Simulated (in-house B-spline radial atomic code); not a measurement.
# Fm²⁸⁺: ionisation energy by several methods

How far do functionals differ on the ionisation energy of Fm²⁸⁺? Each run solves Fm²⁸⁺ and then the next ion ([Xe] 4f14 5d3).

The numbers are computed with in-house B-spline radial atomic code version 1 (non-relativistic, several functionals, spin-polarised, exact exchange averaged over the configuration; spherical all-electron atom at the radial basis limit), except any that are marked as measured or tabulated.

### 1 The system

```
element       : fermium (Z = 100)
charge        : +28
electrons     : 72
configuration : [Xe] 4f14 5d4
nucleus       : point
```

Outer shells as boxes (Hund's rule):

[Xe] 4f14 5d4
```
[Xe] core
4f [↑↓][↑↓][↑↓][↑↓][↑↓][↑↓][↑↓]
5d [↑ ][↑ ][↑ ][↑ ][  ]
```

Where spins are not typed, each open shell is filled with up spins first.

### 2 PBE0, a global hybrid

Settings of the run:

```ini
Z = 100
electrons = 72.0
configuration = [Xe] 4f14 5d4
hamiltonian = nr
method = pbe0
spin_polarised = True
exact_exchange = averaged over the configuration
```

Launch:

```sh
$ python run_scf.py task.json out
```

The settings of every run stand in task.json; they run in order.

The program writes no log. Results of the run, from its result record (rounded, main fields):

```text
{
  "status": "converged",
  "scf [iteration, energy, orbital gradient]": [
    [1, -30723.0782248, 6.83],
    [2, -30919.5796299, 3.37],
    [3, -30966.5970784, 1.03],
    [4, -30971.0058555, 0.29],
    [5, -30971.3015985, 0.127],
    [6, -30971.3836886, 0.00323],
    [7, -30971.3837395, 0.000154],
    [8, -30971.3837396, 7.45e-06],
    [9, -30971.3837396, 2.79e-07]
  ],
  "energy [hartree]": {"total": -30971.3837396, "kinetic": 30966.8919329, "nuclear": -71401.3350314, "coulomb": 9931.06154638, "exact_exchange": -116.005496354, "xc": -351.996691065},
  "orbitals [hartree, bohr; first row names the columns]": [
    ["name", "occ", "eps", "<r>", "<r^2>", "<1/r>", "r_max", "density_at_nucleus", "spin_orbit_zeta"],
    ["1s up", 1.0, -4425.2018, 0.015113, 0.00030505, 99.437, 0.010038, 314810.0, "-"],
    ["1s down", 1.0, -4425.1998, 0.015113, 0.00030505, 99.437, 0.010038, 314810.0, "-"],
    ["2s up", 1.0, -805.8131, 0.063041, 0.0046531, 23.672, 0.054174, 35636.0, "-"],
    ["2s down", 1.0, -805.738, 0.063041, 0.0046531, 23.672, 0.054173, 35638.0, "-"],
    ["2p up", 3.0, -782.51938, 0.053118, 0.0034101, 23.714, 0.041892, "-", 95.077],
    ["2p down", 3.0, -782.4539, 0.053117, 0.00341, 23.715, 0.04189, "-", 95.086],
    ["3s up", 1.0, -230.07352, 0.15577, 0.027619, 9.4054, 0.14555, 8401.5, "-"],
    ["3s down", 1.0, -230.03645, 0.15575, 0.027611, 9.407, 0.14554, 8404.4, "-"],
    ["3p up", 3.0, -218.49942, 0.14742, 0.025094, 9.3719, 0.13614, "-", 21.927],
    ["3p down", 3.0, -218.46468, 0.14741, 0.025088, 9.373, 0.13613, "-", 21.931],
    ["3d up", 5.0, -196.97897, 0.1273, 0.018831, 9.3289, 0.10572, "-", 3.7141],
    ["3d down", 5.0, -196.92402, 0.12731, 0.018833, 9.3281, 0.10574, "-", 3.713],
    ["4s up", 1.0, -80.744949, 0.32538, 0.11891, 4.3644, 0.31285, 2370.3, "-"],
    ["4s down", 1.0, -80.693473, 0.32524, 0.11878, 4.3649, 0.31289, 2369.7, "-"],
    ["4p up", 3.0, -75.217561, 0.32314, 0.11808, 4.2947, 0.3087, "-", 5.9966],
    ["4p down", 3.0, -75.15955, 0.32298, 0.11793, 4.2951, 0.30876, "-", 5.9941],
    ["4d up", 5.0, -64.907372, 0.31571, 0.11414, 4.1602, 0.2948, "-", 0.94156],
    ["4d down", 5.0, -64.82523, 0.3156, 0.11401, 4.1601, 0.29494, "-", 0.94098],
    ["5s up", 1.0, -37.027597, 0.61824, 0.42462, 2.2257, 0.61038, 744.72, "-"],
    ["5s down", 1.0, -36.685578, 0.61809, 0.42458, 2.2272, 0.6095, 745.93, "-"],
    ["5p up", 3.0, -34.569043, 0.62999, 0.44228, 2.1637, 0.62004, "-", 1.8378],
    ["5p down", 3.0, -34.19653, 0.63017, 0.4427, 2.1636, 0.61926, "-", 1.8378],
    ["4f up", 7.0, -50.537354, 0.29534, 0.10051, 3.9616, 0.24511, "-", 0.21059],
    ["4f down", 7.0, -50.474375, 0.29507, 0.10027, 3.9638, 0.24513, "-", 0.21084],
    ["5d up", 4.0, -30.121675, 0.65388, 0.47955, 2.0412, 0.63874, "-", 0.27328]
  ],
  "sum_r [bohr^k]": {"-1": 714.0134, "1": 20.45477, "2": 9.338768},
  "density_at_nucleus [bohr^-3]": 723940.0,
  "spin_density_at_nucleus [bohr^-3]": -5.59456,
  "mass_velocity [hartree]": -8665.377,
  "darwin [hartree]": 6055.544,
  "radius_at_0.001 [bohr]": 1.513,
  "radius_enclosing_fraction [bohr]": {"0.5": 0.2367, "0.9": 0.6159, "0.99": 0.9537},
  "slater [hartree]": {
    "F0(5p up,5p up)": 1.4215,
    "F2(5p up,5p up)": 0.76973,
    "F0(5p up,5p down)": 1.4213,
    "F2(5p up,5p down)": 0.76929,
    "F0(5p up,5d up)": 1.3944,
    "F2(5p up,5d up)": 0.74712,
    "G1(5p up,5d up)": 0.94735,
    "G3(5p up,5d up)": 0.60856,
    "F0(5p down,5p down)": 1.4211,
    "F2(5p down,5p down)": 0.76885,
    "F0(5p down,5d up)": 1.3942,
    "F2(5p down,5d up)": 0.74668,
    "F0(5d up,5d up)": 1.3697,
    "F2(5d up,5d up)": 0.73004,
    "F4(5d up,5d up)": 0.50661
  },
  "ionisation_energy [hartree]": 30.5854983
}
```

Run time: 0.93 s. Hardware: 1 thread, shared host.

The run also solves the next ion with the same method; the record keeps the difference, ionisation_energy. radius_at_0.001 is where the density falls to 0.001 electrons per bohr³.

Radial density 4πr²n(r) and radial functions P(r) = rR(r):

| r (bohr) | 4πr²n | 5p down | 5d up |
| --- | --- | --- | --- |
| 0.00120 | 10.30 | 0.0039 | 0.0000 |
| 0.00178 | 20.19 | 0.0083 | 0.0001 |
| 0.00265 | 37.62 | 0.0177 | 0.0003 |
| 0.00395 | 64.54 | 0.0368 | 0.0011 |
| 0.00588 | 97.75 | 0.0738 | 0.0033 |
| 0.00874 | 124.5 | 0.1405 | 0.0098 |
| 0.0130 | 129.2 | 0.2478 | 0.0280 |
| 0.0194 | 121.7 | 0.3867 | 0.0754 |
| 0.0288 | 145.8 | 0.4824 | 0.1809 |
| 0.0429 | 187.1 | 0.3710 | 0.3734 |
| 0.0639 | 170.2 | -0.0924 | 0.5980 |
| 0.0950 | 175.1 | -0.6250 | 0.5924 |
| 0.141 | 169.8 | -0.3912 | 0.0195 |
| 0.211 | 127.1 | 0.6942 | -0.8087 |
| 0.313 | 127.8 | 0.6831 | -0.5654 |
| 0.466 | 47.12 | -0.9631 | 0.8915 |
| 0.694 | 27.66 | -1.4733 | 1.4596 |
| 1.03 | 3.333 | -0.5006 | 0.5971 |
| 1.54 | 0.02125 | -0.0350 | 0.0564 |
| 2.29 | 2.746e-06 | -0.0003 | 0.0007 |

Clear maxima of the radial density (full grid of the record): 0.011, 0.043, 0.12, 0.26 bohr.

### 3 B97-1, a global hybrid

Changes to the settings of step 2:

```diff
@@ -4,3 +4,3 @@
 hamiltonian = nr
-method = pbe0
+method = b97_1
 spin_polarised = True
```

Results of the run:

```text
{
  "status": "converged",
  "iterations": 9,
  "energy [hartree]": {"total": -30971.459254, "kinetic": 30966.3254647, "nuclear": -71401.0296496, "coulomb": 9931.34627282, "exact_exchange": -97.4422398811, "xc": -370.659102037},
  "orbitals [hartree, bohr; first row names the columns]": [
    ["name", "occ", "eps", "<r>"],
    ["1s up", 1.0, -4423.9192, 0.015113],
    ["1s down", 1.0, -4423.917, 0.015113],
    ["2s up", 1.0, -805.33904, 0.063044],
    ["2s down", 1.0, -805.26775, 0.063043],
    ["2p up", 3.0, -782.07946, 0.053119],
    ["2p down", 3.0, -782.0176, 0.053118],
    ["3s up", 1.0, -229.83908, 0.15579],
    ["3s down", 1.0, -229.80064, 0.15577],
    ["3p up", 3.0, -218.28358, 0.14744],
    ["3p down", 3.0, -218.24751, 0.14742],
    ["3d up", 5.0, -196.80377, 0.1273],
    ["3d down", 5.0, -196.75003, 0.1273],
    ["4s up", 1.0, -80.583132, 0.32555],
    ["4s down", 1.0, -80.534567, 0.32539],
    ["4p up", 3.0, -75.071962, 0.32328],
    ["4p down", 3.0, -75.017573, 0.32311],
    ["4d up", 5.0, -64.79503, 0.31578],
    ["4d down", 5.0, -64.719328, 0.31564],
    ["5s up", 1.0, -36.963696, 0.61807],
    ["5s down", 1.0, -36.641402, 0.61823],
    ["5p up", 3.0, -34.517361, 0.62974],
    ["5p down", 3.0, -34.170796, 0.63027],
    ["4f up", 7.0, -50.468894, 0.29532],
    ["4f down", 7.0, -50.408454, 0.29503],
    ["5d up", 4.0, -30.090556, 0.65341]
  ],
  "sum_r [bohr^k]": {"-1": 714.0103, "1": 20.45381, "2": 9.337374},
  "ionisation_energy [hartree]": 30.5823281
}
```

It took 0.69 s on 1 thread, shared host.

### 4 B3LYP, a global hybrid

Changes to the settings of step 3:

```diff
@@ -4,3 +4,3 @@
 hamiltonian = nr
-method = b97_1
+method = b3lyp
 spin_polarised = True
```

Results of the run:

```text
{
  "status": "converged",
  "iterations": 9,
  "energy [hartree]": {"total": -30971.9111921, "kinetic": 30967.2548876, "nuclear": -71401.5858901, "coulomb": 9930.97439694, "exact_exchange": -92.8014064595, "xc": -375.753180097},
  "orbitals [hartree, bohr; first row names the columns]": [
    ["name", "occ", "eps", "<r>"],
    ["1s up", 1.0, -4423.8683, 0.015113],
    ["1s down", 1.0, -4423.8662, 0.015113],
    ["2s up", 1.0, -805.23026, 0.063043],
    ["2s down", 1.0, -805.15846, 0.063042],
    ["2p up", 3.0, -782.02831, 0.053115],
    ["2p down", 3.0, -781.96637, 0.053114],
    ["3s up", 1.0, -229.76454, 0.15578],
    ["3s down", 1.0, -229.72887, 0.15576],
    ["3p up", 3.0, -218.22753, 0.14742],
    ["3p down", 3.0, -218.19403, 0.14741],
    ["3d up", 5.0, -196.74836, 0.12729],
    ["3d down", 5.0, -196.69638, 0.12729],
    ["4s up", 1.0, -80.560834, 0.32552],
    ["4s down", 1.0, -80.509996, 0.32538],
    ["4p up", 3.0, -75.05414, 0.32325],
    ["4p down", 3.0, -74.997506, 0.3231],
    ["4d up", 5.0, -64.774518, 0.31578],
    ["4d down", 5.0, -64.697081, 0.31566],
    ["5s up", 1.0, -36.945208, 0.61821],
    ["5s down", 1.0, -36.628603, 0.61803],
    ["5p up", 3.0, -34.502351, 0.62997],
    ["5p down", 3.0, -34.161209, 0.63006],
    ["4f up", 7.0, -50.446063, 0.29536],
    ["4f down", 7.0, -50.384355, 0.29509],
    ["5d up", 4.0, -30.079158, 0.65394]
  ],
  "sum_r [bohr^k]": {"-1": 714.0159, "1": 20.45638, "2": 9.341438},
  "ionisation_energy [hartree]": 30.5770525
}
```

Run time: 0.66 s. Hardware: 1 thread, shared host.

### 5 All methods side by side

| method | rung | total energy (hartree) | ΔSCF (eV) | −ε highest (eV) | ΔSCF less tabulated (eV) |
| --- | --- | --- | --- | --- | --- |
| PBE0 | global hybrid | -30971.3837 | 832.27 | 819.65 (5d up) | -4.73 |
| B97-1 | global hybrid | -30971.4593 | 832.19 | 818.81 (5d up) | -4.81 |
| B3LYP | global hybrid | -30971.9112 | 832.04 | 818.50 (5d up) | -4.96 |

**Reading.** Tables give 837 ± 4 eV (tabulated theoretical; NIST Atomic Spectra Database) for the ionisation energy. PBE0 misses by -4.73 eV, the least, and B3LYP by -4.96 eV (0.59 %), the most. All methods miss on the same side by much the same amount, which points to something that they share. These runs lack relativity altogether, which can outweigh the gaps between the methods, so the nearest may be so by luck. These runs leave out relativity, which matters at this nuclear charge. Open shells are averaged (over orientations, and over spins where the run is restricted), while tables refer to the lowest levels.

Cost against accuracy (CPU time on one thread of a shared host; * marks runs that also wrote radial tables):

| method | CPU time | miss (eV) |
| --- | --- | --- |
| B3LYP | 0.66 s | -4.96 |
| B97-1* | 0.69 s | -4.81 |
| PBE0* | 0.93 s | -4.73 |
